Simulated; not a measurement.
# TiO2: lattice vibrations and screening, part 3 of 4

Aim: for TiO2, relax the cell, relax to small forces and stress, get the zone-centre modes and read the electric field gradients at the nuclei.

DFT PBE, scalar-relativistic, plane waves, PAW. The steps go on from the part before.

## 5. Zone-centre modes

Input file input.yaml:

```yaml
crystal:
  lattice:
    - [4.5790920759, 0.0, 0.0]
    - [0.0, 5.5738876935, 0.0]
    - [0.0, 0.0, 4.9232950312]
  atoms:
    - { symbol: Ti, position: [0.5, 0.6774257697, 0.75] }
    - { symbol: Ti, position: [0.0, 0.8225742303, 0.25] }
    - { symbol: Ti, position: [0.5, 0.3225742303, 0.25] }
    - { symbol: Ti, position: [0.0, 0.1774257697, 0.75] }
    - { symbol: O, position: [0.7288757652, 0.6195121995, 0.08096947] }
    - { symbol: O, position: [0.2288757652, 0.8804878005, 0.91903053] }
    - { symbol: O, position: [0.7711242348, 0.8804878005, 0.58096947] }
    - { symbol: O, position: [0.2711242348, 0.6195121995, 0.41903053] }
    - { symbol: O, position: [0.7288757652, 0.3804878005, 0.58096947] }
    - { symbol: O, position: [0.2288757652, 0.1195121995, 0.41903053] }
    - { symbol: O, position: [0.7711242348, 0.1195121995, 0.08096947] }
    - { symbol: O, position: [0.2711242348, 0.3804878005, 0.91903053] }
basis:
  ecutwfc: 420
kpoints:
  mp_grid: { grid: [6, 4, 6] }
hamiltonian:
  xc: pbe
scf:
  occupations: { method: fixed }
output:
  eigenvalues: true
phonons:
  method: dfpt
  dielectric: true
  rigid_motions: translations
  eigenvectors: true
```

Launch:

```console
> dft run input.yaml --threads 4 --pin off --max-ram 10240MiB --backend cpu --events-out ev --progress --plain --runs-dir out
```

The log of the run:

```text
Warning: RAYON_NUM_THREADS=4 ignored (pool sized by the plan → 4); use --threads N
Engine: dft, aarch64-unknown-linux-gnu
Pseudopotentials: kind: paw
Pseudopotential: Ti, paw, valence charge 12, recommended cutoff 420 eV (normal), Ti.paw
Pseudopotential: O, paw, valence charge 6, recommended cutoff 420 eV (normal), O.paw
Functional definition: PBE
  parameter kappa = 0.804
  parameter beta = 0.06672455060314922
  exchange = pbe_x(kappa = kappa, mu = beta*pi^2/3)
  correlation = pbe_c(beta = beta)
Crystal: 12 atoms, lattice volume = 125.659 Å³
Basis set: ecut = 420 eV, 2461 PW (Γ), exchange–correlation on 64×80×72 points (8 copies of the dense FFT grid, shifted against one another)
Bands: 60, of which v1, the nominal top of the filled ones, is band 48 counted from 1 (47 counted from 0)
Symmetry: 8 space group operations
k-points: 76 of 144 (irreducible under 1 space group operation, time reversal used)
Non-local potential: Ti, projectors of the file, l = 0: 3, l = 1: 2, l = 2: 3, l = 3: 1
Non-local potential: O, projectors of the file, l = 0: 2, l = 1: 2, l = 2: 1
PAW form: soft (Blöchl's): semilocal exchange-correlation on the pseudo side does not see the compensation charge
PAW one-centre angular grid: Ti, 590 points (default); XC on 64 Gauss nodes
PAW one-centre angular grid: O, 110 points (default); XC on 64 Gauss nodes
Initial density: superposition of atomic densities (neutral atoms: chi_scale 0, normalization atom), corrected by the library's trained network
Initial wavefunctions: pseudopotential atomic-orbital guess
Functional: x = pbe(κ = 0.804, μ = 0.2195149727645171), c = pbe(β = 0.06672455060314922)
SCF iter   1: F=—  HF=-14554.671575 eV  |F-HF|=—  |Δ(HF+E_count)|=         —  Δρ=3.91e-3  dr2=6.68e-3  ethr=1.77e-3  ⟨swp⟩=3.0  Hψ=15104  notcnv=0  defer=507
preconditioner: auto → Resta (q_TF=auto, 2.609 Å⁻¹)  ε∞=8.9  [insulator: Δε(μ)=2.600 eV  Ē_g=9.435 eV  n_scr=34 (ndim 8)  ℏωp=26.5 eV  f_vac=0.017  ε∞_Penn≈8.9]
SCF iter   2: F=—  HF=-14554.672841 eV  |F-HF|=—  |Δ(HF+E_count)|=   1.27e-3  Δρ=2.11e-3  dr2=2.02e-3  ethr=6.96e-6  ⟨swp⟩=3.0  Hψ=9047  notcnv=0  defer=752
SCF iter   3: F=—  HF=-14554.673478 eV  |F-HF|=—  |Δ(HF+E_count)|=   6.38e-4  Δρ=1.12e-3  dr2=7.11e-4  ethr=2.11e-6  ⟨swp⟩=2.0  Hψ=6066  notcnv=0  defer=752
SCF iter   4: F=—  HF=-14554.673726 eV  |F-HF|=—  |Δ(HF+E_count)|=   2.47e-4  Δρ=1.42e-4  dr2=1.20e-5  ethr=7.41e-7  ⟨swp⟩=2.0  Hψ=5882  notcnv=0  defer=478
SCF iter   5: F=—  HF=-14554.673739 eV  |F-HF|=—  |Δ(HF+E_count)|=   1.30e-5  Δρ=3.46e-5  dr2=9.89e-7  ethr=1.25e-8  ⟨swp⟩=2.0  Hψ=6614  notcnv=0  defer=478
SCF iter   6: F=—  HF=-14554.673737 eV  |F-HF|=—  |Δ(HF+E_count)|=   1.27e-6  Δρ=8.38e-6  dr2=9.11e-8  ethr=1.03e-9  ⟨swp⟩=2.4  Hψ=6960  notcnv=0  defer=478
SCF iter   7: F=—  HF=-14554.673738 eV  |F-HF|=—  |Δ(HF+E_count)|=   6.72e-8  Δρ=2.65e-6  dr2=9.19e-9  ethr=9.49e-11  ⟨swp⟩=2.0  Hψ=5898  notcnv=0  defer=478
SCF iter   8: F=—  HF=-14554.673738 eV  |F-HF|=—  |Δ(HF+E_count)|=   5.07e-9  Δρ=4.96e-7  dr2=3.85e-10  ethr=9.57e-12  ⟨swp⟩=2.0  Hψ=6309  notcnv=0  defer=478
SCF iter   9: F=-14554.673738 eV  HF=-14554.673738 eV  |F-HF|=2.18e-11  |Δ(HF+E_count)|=  2.11e-10  Δρ=1.17e-7  dr2=1.55e-11  ethr=1.00e-12  ⟨swp⟩=12.4  Hψ=25355  notcnv=0
SCF 1 converged in 9 iterations: F = -14554.673738 eV  dr2 = 1.55e-11
DFPT response loops at Γ: preconditioner auto → Resta (q_TF=auto, 2.609 Å⁻¹)  ε∞=4.8 (no band partly filled); β = 1.00, the filter's whole step (`scf.mixing.beta` (0.50) is not read by the response loops at its default; to damp them type it under 1.00, their step now; it binds the ground state too); Broyden in place of MSR1
── the response to a field inside a basis, on 6×4×6 k-points: an SCF that follows is theirs, and a resumed run solves both again ──
Bands: 49, of which v1, the nominal top of the filled ones, is band 48 counted from 1 (47 counted from 0)
k-points: 18 of 144
Initial density: handed on by an earlier stage of this run
Initial wavefunctions: pseudopotential atomic-orbital guess (no wavefunctions were taken with the density)
Eigensolver: Dense (18 Hₖ)
SCF iter   1: F=—  HF=-14554.518867 eV  |F-HF|=—  |Δ(HF+E_count)|=         —  Δρ=6.30e-4  dr2=1.23e-4  ethr=1.00e-1
preconditioner: auto → Resta (q_TF=auto, 2.609 Å⁻¹)  ε∞=10.3  [insulator: Δε(μ)=2.752 eV  Ē_g=8.700 eV  n_scr=34 (ndim 8)  ℏωp=26.5 eV  f_vac=0.018  ε∞_Penn≈10.3]
SCF iter   2: F=—  HF=-14554.518909 eV  |F-HF|=—  |Δ(HF+E_count)|=   4.15e-5  Δρ=3.23e-4  dr2=7.12e-5  ethr=1.28e-7
SCF iter   3: F=—  HF=-14554.518923 eV  |F-HF|=—  |Δ(HF+E_count)|=   1.46e-5  Δρ=1.71e-4  dr2=1.31e-5  ethr=7.42e-8
SCF iter   4: F=—  HF=-14554.518927 eV  |F-HF|=—  |Δ(HF+E_count)|=   3.37e-6  Δρ=2.62e-5  dr2=7.16e-7  ethr=1.37e-8
SCF iter   5: F=-14554.518927 eV  HF=-14554.518927 eV  |F-HF|=3.11e-9  |Δ(HF+E_count)|=   4.37e-7  Δρ=7.63e-6  dr2=9.57e-8  ethr=7.46e-10
SCF 1 converged in 5 iterations: F = -14554.518927 eV  dr2 = 9.57e-8
DFPT response loops at Γ: preconditioner auto → Resta (q_TF=auto, 2.609 Å⁻¹)  ε∞=4.7 (no band partly filled); β = 1.00, the filter's whole step (`scf.mixing.beta` (0.50) is not read by the response loops at its default; to damp them type it under 1.00, their step now; it binds the ground state too); Broyden in place of MSR1
SCF converged after 9 iterations
Free energy (F): -14554.673738 eV
Harris-Foulkes:  -14554.673738 eV  (|F-HF|=2.18e-11)
Internal energy: -14554.673738 eV  (E = F + TS)
E sigma→0 (E₀):  -14554.673738 eV
Fermi energy:    8.665205 eV
--- Per-component energies (eV) ---
  E_band       = -781.275777
  E_kinetic    = 2489.073559
  E_local      = -6054.581464  (includes V_loc(G=0)·N_el)
  E_nonlocal   = 393.842620
  E_hartree    = 2294.040233
  E_xc         = -984.210133
  E_vxc        = -1246.357084  (∫ρ·V_xc dr)
  E_paw        = -5443.742424  (= ΣΔE_a)
  E_vpaw       = -951.353746  (= ΣTr[D̂ρ^β])
  E_aug_tail   = 0.019879  (compensation charges beyond the density's cutoff)
  E_ewald      = -7249.116007
  E_smearing   = -0.000000  (= −TS)
  E_closure    = 0.000000  (closes the sum)
  Σ components = -14554.673738   (vs F -14554.673738, Δ=0.00e0)
--- Band table (eV; the first three rows and the last of 76) ---
  k-point 0: bands = ["-47.7255", "-47.7050", "-47.7005", "-47.6942", "-24.1495", "-24.0818", "-24.0494", "-23.9923", "-23.9915", "-23.9894", "-23.9689", "-23.9420", "-23.9053", "-23.8844", "-23.8742", "-23.8645", "-9.0361", "-7.8500", "-7.7436", "-7.5549", "-7.5010", "-7.4504", "-7.3086", "-7.2135", "3.7704", "3.9100", "4.3816", "4.3966", "4.7925", "4.8968", "5.0236", "5.3389", "5.6270", "5.6869", "6.2064", "6.2895", "6.3566", "6.4742", "6.5269", "6.9668", "7.1283", "7.1324", "7.7962", "8.0657", "8.1718", "8.2436", "8.6579", "8.6652", "11.3331", "11.3436", "11.4666", "11.5018", "11.5884", "11.9622", "12.2342", "12.3769", "12.4537", "12.6663", "13.0707", "13.3226"]
  k-point 1: bands = ["-47.7234", "-47.7047", "-47.7008", "-47.6963", "-24.1336", "-24.0961", "-24.0427", "-24.0394", "-23.9703", "-23.9680", "-23.9479", "-23.9359", "-23.9086", "-23.8950", "-23.8894", "-23.8687", "-8.9420", "-7.8579", "-7.7628", "-7.6325", "-7.4270", "-7.4161", "-7.3866", "-7.2442", "3.8688", "4.1387", "4.3410", "4.3907", "4.4123", "4.9347", "5.1427", "5.2492", "5.5959", "5.7113", "6.1480", "6.3863", "6.3920", "6.6658", "6.6958", "6.7078", "7.0217", "7.5282", "7.6500", "7.8486", "7.9565", "8.3105", "8.5476", "8.6273", "11.4100", "11.4436", "11.4516", "11.5122", "11.7226", "11.8902", "12.3122", "12.3227", "12.5724", "12.7349", "13.0086", "13.3469"]
  k-point 2: bands = ["-47.7177", "-47.7039", "-47.7021", "-47.7016", "-24.1128", "-24.0901", "-24.0859", "-24.0152", "-23.9733", "-23.9408", "-23.9315", "-23.9255", "-23.9191", "-23.9152", "-23.9109", "-23.8797", "-8.6813", "-7.9879", "-7.7842", "-7.7168", "-7.4793", "-7.3578", "-7.3565", "-7.3262", "4.0006", "4.0072", "4.4391", "4.4669", "4.7453", "4.7719", "5.0518", "5.2239", "5.5080", "5.8531", "6.0869", "6.1967", "6.4718", "6.6573", "6.8327", "6.8611", "6.9359", "7.2441", "7.5439", "7.7650", "7.9499", "8.3720", "8.4188", "8.5043", "11.3468", "11.3919", "11.5832", "11.6356", "12.0396", "12.0469", "12.2683", "12.4348", "12.6690", "12.7972", "12.8849", "13.3013"]
  k-point 75: bands = ["-47.7063", "-47.7063", "-47.7063", "-47.7063", "-24.1057", "-24.1057", "-24.1057", "-24.1057", "-23.9310", "-23.9310", "-23.9310", "-23.9310", "-23.8901", "-23.8901", "-23.8901", "-23.8901", "-7.9858", "-7.9858", "-7.9858", "-7.9858", "-7.4529", "-7.4529", "-7.4529", "-7.4529", "4.3294", "4.3294", "4.3294", "4.3294", "4.8721", "4.8721", "4.8721", "4.8721", "5.9939", "5.9939", "5.9939", "5.9939", "6.8999", "6.8999", "6.8999", "6.8999", "7.4204", "7.4204", "7.4204", "7.4204", "7.8853", "7.8853", "7.8853", "7.8853", "11.6898", "11.6898", "11.6898", "11.6898", "12.1339", "12.1339", "12.1339", "12.1339", "12.5397", "12.5397", "12.5397", "12.5397"]
--- Phonons (Γ-DFPT): 6 representative perturbations + reference, on 76 of 144 k-points (Σ response iterations 24) ---
  k mesh reduced under 1 symmetry operation, with k and −k counted as one. Each operation leaves every solved perturbation unchanged. A smaller set is not considered because the run solves the response to a homogeneous field
  ASR residual: 2.330e-5 → 0.000e0 eV/Å²; symmetrization residual: 3.320e-6 eV/Å²
  ASR residual per site (eV/Å²): 2.27e-5 2.27e-5 2.27e-5 2.27e-5 2.33e-5 2.33e-5 2.33e-5 2.33e-5 2.33e-5 2.33e-5 2.33e-5 2.33e-5
  Γ frequencies (cm⁻¹): 0.00 0.00 0.00 129.06 150.44 167.60 170.93 175.77 222.00 244.86 284.78 286.40 295.18 297.82 308.36 318.31 319.90 325.87 343.22 361.78 390.32 404.12 405.80 412.59 415.03 425.07 456.19 486.97 504.89 505.34 531.72 535.77 594.46 597.02 681.41 787.86
  ε∞ (high-frequency dielectric tensor):
        8.106442     0.000000     0.000000
        0.000000     6.378644     0.000000
        0.000000     0.000000     7.589464
  ε⁰ (static dielectric tensor: ions relaxed, cell fixed):
      124.734068     0.000000    -0.000000
        0.000000    30.951553    -0.000000
       -0.000000    -0.000000   100.124898
  ε⁰ − ε∞ (ionic part):
      116.627627     0.000000    -0.000000
        0.000000    24.572909    -0.000000
       -0.000000    -0.000000    92.535434
  softest optical mode at Γ: 129.06 cm⁻¹; the repairs (sum rule, projections) moved no ω² at Γ by more than (1.60 cm⁻¹)²
  Born effective charges Z* (e; rows j = field, columns β = displacement):
    site 0:
         6.85192   -0.00000   -0.30670
         0.00000    5.26530    0.00000
        -0.15318   -0.00000    6.55115
    site 1:
         6.85192   -0.00000    0.30670
         0.00000    5.26530    0.00000
         0.15318   -0.00000    6.55115
    site 2:
         6.85192   -0.00000   -0.30670
         0.00000    5.26530    0.00000
        -0.15318   -0.00000    6.55115
    site 3:
         6.85192   -0.00000    0.30670
         0.00000    5.26530    0.00000
         0.15318   -0.00000    6.55115
    site 4:
        -3.42596   -1.50117   -1.64593
        -1.19779   -2.63265   -0.09735
        -1.42878   -0.06196   -3.27557
    site 5:
        -3.42596    1.50117    1.64593
         1.19779   -2.63265   -0.09735
         1.42878   -0.06196   -3.27557
    site 6:
        -3.42596   -1.50117    1.64593
        -1.19779   -2.63265    0.09735
         1.42878    0.06196   -3.27557
    site 7:
        -3.42596    1.50117   -1.64593
         1.19779   -2.63265    0.09735
        -1.42878    0.06196   -3.27557
    site 8:
        -3.42596    1.50117   -1.64593
         1.19779   -2.63265    0.09735
        -1.42878    0.06196   -3.27557
    site 9:
        -3.42596   -1.50117    1.64593
        -1.19779   -2.63265    0.09735
         1.42878    0.06196   -3.27557
    site 10:
        -3.42596    1.50117    1.64593
         1.19779   -2.63265   -0.09735
         1.42878   -0.06196   -3.27557
    site 11:
        -3.42596   -1.50117   -1.64593
        -1.19779   -2.63265   -0.09735
        -1.42878   -0.06196   -3.27557
  Z* charge neutrality: 1.286e-2 e pre-enforcement
  solved inside a basis spanned on kpoints, on 6×4×6 k-points, its susceptibility summed on 8×8×8: ε∞ is read to err by 3.2e-2, Z* by 2.5e-2 e (field_mesh: kpoints solves on kpoints); Z* is corrected for what the basis lacks
  optical modes at Γ without the LO–TO term, one row a degenerate level:
      ω (cm⁻¹)  modes    IR ((D/Å)²/amu)
        129.06      1             0.0000
        150.44      1             0.0000
        167.60      1             0.0000
        170.93      1           144.5299
        175.77      1           184.2936
        222.00      1             0.0000
        244.86      1             0.0666
        284.78      1             0.0000
        286.40      1             0.0386
        295.18      1           107.8543
        297.82      1             0.0000
        308.36      1             0.0000
        318.31      1             0.0000
        319.90      1             0.0000
        325.87      1            93.1686
        343.22      1             0.0000
        361.78      1             0.0000
        390.32      1            66.4252
        404.12      1             0.0000
        405.80      1             0.0000
        412.59      1             0.0000
        415.03      1            32.5802
        425.07      1             0.0000
        456.19      1             5.8445
        486.97      1             0.0000
        504.89      1             0.0000
        505.34      1             0.0000
        531.72      1            19.1340
        535.77      1             0.0000
        594.46      1             0.0000
        597.02      1             0.0000
        681.41      1             9.6286
        787.86      1             0.0000
  optical modes at Γ + LO–TO along q̂ = [1.0000, 0.0000, 0.0000]:
      ω (cm⁻¹)  modes    IR ((D/Å)²/amu)
        129.06      1             0.0000
        150.44      1             0.0000
        167.60      1             0.0000
        170.93      1           144.5299
        222.00      1             0.0000
        244.86      1             0.0666
        279.94      1             1.1107
        284.78      1             0.0000
        286.49      1             0.0140
        295.18      1           107.8543
        297.82      1             0.0000
        308.36      1             0.0000
        318.31      1             0.0000
        319.90      1             0.0000
        343.22      1             0.0000
        361.78      1             0.0000
        390.32      1            66.4252
        404.12      1             0.0000
        405.80      1             0.0000
        412.59      1             0.0000
        415.03      1            32.5802
        425.07      1             0.0000
        452.00      1             0.5444
        486.97      1             0.0000
        504.89      1             0.0000
        505.34      1             0.0000
        531.72      1            19.1340
        535.77      1             0.0000
        594.46      1             0.0000
        597.02      1             0.0000
        681.41      1             9.6286
        787.86      1             0.0000
        809.78      1           281.6762
  optical modes at Γ + LO–TO along q̂ = [0.0000, 1.0000, 0.0000]:
      ω (cm⁻¹)  modes    IR ((D/Å)²/amu)
        129.06      1             0.0000
        150.44      1             0.0000
        167.60      1             0.0000
        170.93      1           144.5299
        175.77      1           184.2936
        222.00      1             0.0000
        244.86      1             0.0666
        284.78      1             0.0000
        286.40      1             0.0386
        297.82      1             0.0000
        308.36      1             0.0000
        318.31      1             0.0000
        319.90      1             0.0000
        325.87      1            93.1686
        343.22      1             0.0000
        361.78      1             0.0000
        385.04      1             1.6504
        390.32      1            66.4252
        404.12      1             0.0000
        405.80      1             0.0000
        412.59      1             0.0000
        425.07      1             0.0000
        456.19      1             5.8445
        486.97      1             0.0000
        504.89      1             0.0000
        505.34      1             0.0000
        531.72      1            19.1340
        535.77      1             0.0000
        594.46      1             0.0000
        597.02      1             0.0000
        624.58      1            39.1296
        764.63      1           109.2831
        787.86      1             0.0000
  optical modes at Γ + LO–TO along q̂ = [0.0000, 0.0000, 1.0000]:
      ω (cm⁻¹)  modes    IR ((D/Å)²/amu)
        129.06      1             0.0000
        150.44      1             0.0000
        167.60      1             0.0000
        175.77      1           184.2936
        222.00      1             0.0000
        244.82      1             0.0011
        284.78      1             0.0000
        286.40      1             0.0386
        295.18      1           107.8543
        297.82      1             0.0000
        308.36      1             0.0000
        318.31      1             0.0000
        319.90      1             0.0000
        322.66      1             3.6389
        325.87      1            93.1686
        343.22      1             0.0000
        361.78      1             0.0000
        404.12      1             0.0000
        405.80      1             0.0000
        412.59      1             0.0000
        415.03      1            32.5802
        425.07      1             0.0000
        456.19      1             5.8445
        486.97      1             0.0000
        504.89      1             0.0000
        505.34      1             0.0000
        508.88      1             4.7066
        535.77      1             0.0000
        594.46      1             0.0000
        597.02      1             0.0000
        681.41      1             9.6286
        784.83      1           221.8091
        787.86      1             0.0000
```

It took 4.3 min on 4 threads of Arm Neoverse V1, shared host; peak memory 2.7 GiB.

Optical levels at the zone centre, without the three acoustic modes and without the macroscopic field of LO modes (i: imaginary):

| cm⁻¹ | THz | modes | IR intensity ((D/Å)²/amu) |
| --- | --- | --- | --- |
| 129 | 3.87 | 1 | 0.00 |
| 150 | 4.51 | 1 | 0.00 |
| 168 | 5.02 | 1 | 0.00 |
| 171 | 5.12 | 1 | 144.53 |
| 176 | 5.27 | 1 | 184.29 |
| 222 | 6.66 | 1 | 0.00 |
| 245 | 7.34 | 1 | 0.07 |
| 285 | 8.54 | 1 | 0.00 |
| 286 | 8.59 | 1 | 0.04 |
| 295 | 8.85 | 1 | 107.85 |
| 298 | 8.93 | 1 | 0.00 |
| 308 | 9.24 | 1 | 0.00 |
| 318 | 9.54 | 1 | 0.00 |
| 320 | 9.59 | 1 | 0.00 |
| 326 | 9.77 | 1 | 93.17 |
| 343 | 10.29 | 1 | 0.00 |
| 362 | 10.85 | 1 | 0.00 |
| 390 | 11.70 | 1 | 66.43 |
| 404 | 12.12 | 1 | 0.00 |
| 406 | 12.17 | 1 | 0.00 |
| 413 | 12.37 | 1 | 0.00 |
| 415 | 12.44 | 1 | 32.58 |
| 425 | 12.74 | 1 | 0.00 |
| 456 | 13.68 | 1 | 5.84 |
| 487 | 14.60 | 1 | 0.00 |
| 505 | 15.14 | 1 | 0.00 |
| 505 | 15.15 | 1 | 0.00 |
| 532 | 15.94 | 1 | 19.13 |
| 536 | 16.06 | 1 | 0.00 |
| 594 | 17.82 | 1 | 0.00 |
| 597 | 17.90 | 1 | 0.00 |
| 681 | 20.43 | 1 | 9.63 |
| 788 | 23.62 | 1 | 0.00 |

Displacements in the lowest optical mode (129 cm⁻¹), eigenvector over the root of the mass, scaled so that the longest move is 1.

| atom | x | y | z |
| --- | --- | --- | --- |
| Ti1 | 0.97 | 0.00 | 0.25 |
| Ti2 | 0.97 | 0.00 | -0.25 |
| Ti3 | -0.97 | 0.00 | -0.25 |
| Ti4 | -0.97 | 0.00 | 0.25 |
| O5 | 0.22 | 0.08 | -0.06 |
| O6 | 0.22 | -0.08 | 0.06 |
| O7 | 0.22 | 0.08 | 0.06 |
| O8 | 0.22 | -0.08 | -0.06 |
| O9 | -0.22 | 0.08 | 0.06 |
| O10 | -0.22 | -0.08 | -0.06 |
| O11 | -0.22 | 0.08 | -0.06 |
| O12 | -0.22 | -0.08 | 0.06 |

Displacements in the highest mode (788 cm⁻¹), eigenvector over the root of the mass, scaled so that the longest move is 1.

| atom | x | y | z |
| --- | --- | --- | --- |
| Ti1 | 0.00 | -0.19 | 0.00 |
| Ti2 | 0.00 | -0.19 | 0.00 |
| Ti3 | 0.00 | 0.19 | 0.00 |
| Ti4 | 0.00 | 0.19 | 0.00 |
| O5 | 0.73 | 0.55 | 0.40 |
| O6 | -0.73 | 0.55 | 0.40 |
| O7 | 0.73 | 0.55 | -0.40 |
| O8 | -0.73 | 0.55 | -0.40 |
| O9 | 0.73 | -0.55 | 0.40 |
| O10 | -0.73 | -0.55 | 0.40 |
| O11 | 0.73 | -0.55 | -0.40 |
| O12 | -0.73 | -0.55 | -0.40 |

Diagonal Born charges in e, distinct sites:

| atom | Z*xx | Z*yy | Z*zz | mean |
| --- | --- | --- | --- | --- |
| Ti1 | 6.85 | 5.27 | 6.55 | 6.22 |
| O5 | -3.43 | -2.63 | -3.28 | -3.11 |

Each polar mode adds Δε = (4.92064×10⁷/V)·S/ν² along x (S its oscillator strength in e²/amu, ν in cm⁻¹, V = 125.66 Å³):

| ν (cm⁻¹) | S_xx | Δε |
| --- | --- | --- |
| 175.8 | 7.9882 | 101.25 |
| 286.4 | 0.0017 | 0.01 |
| 325.9 | 4.0384 | 14.89 |
| 456.2 | 0.2533 | 0.48 |

The sum is 116.62; with ε∞,xx = 8.11 that makes 124.73, and the run's static tensor has 124.73.

(Part 3 of 4 ends here.)
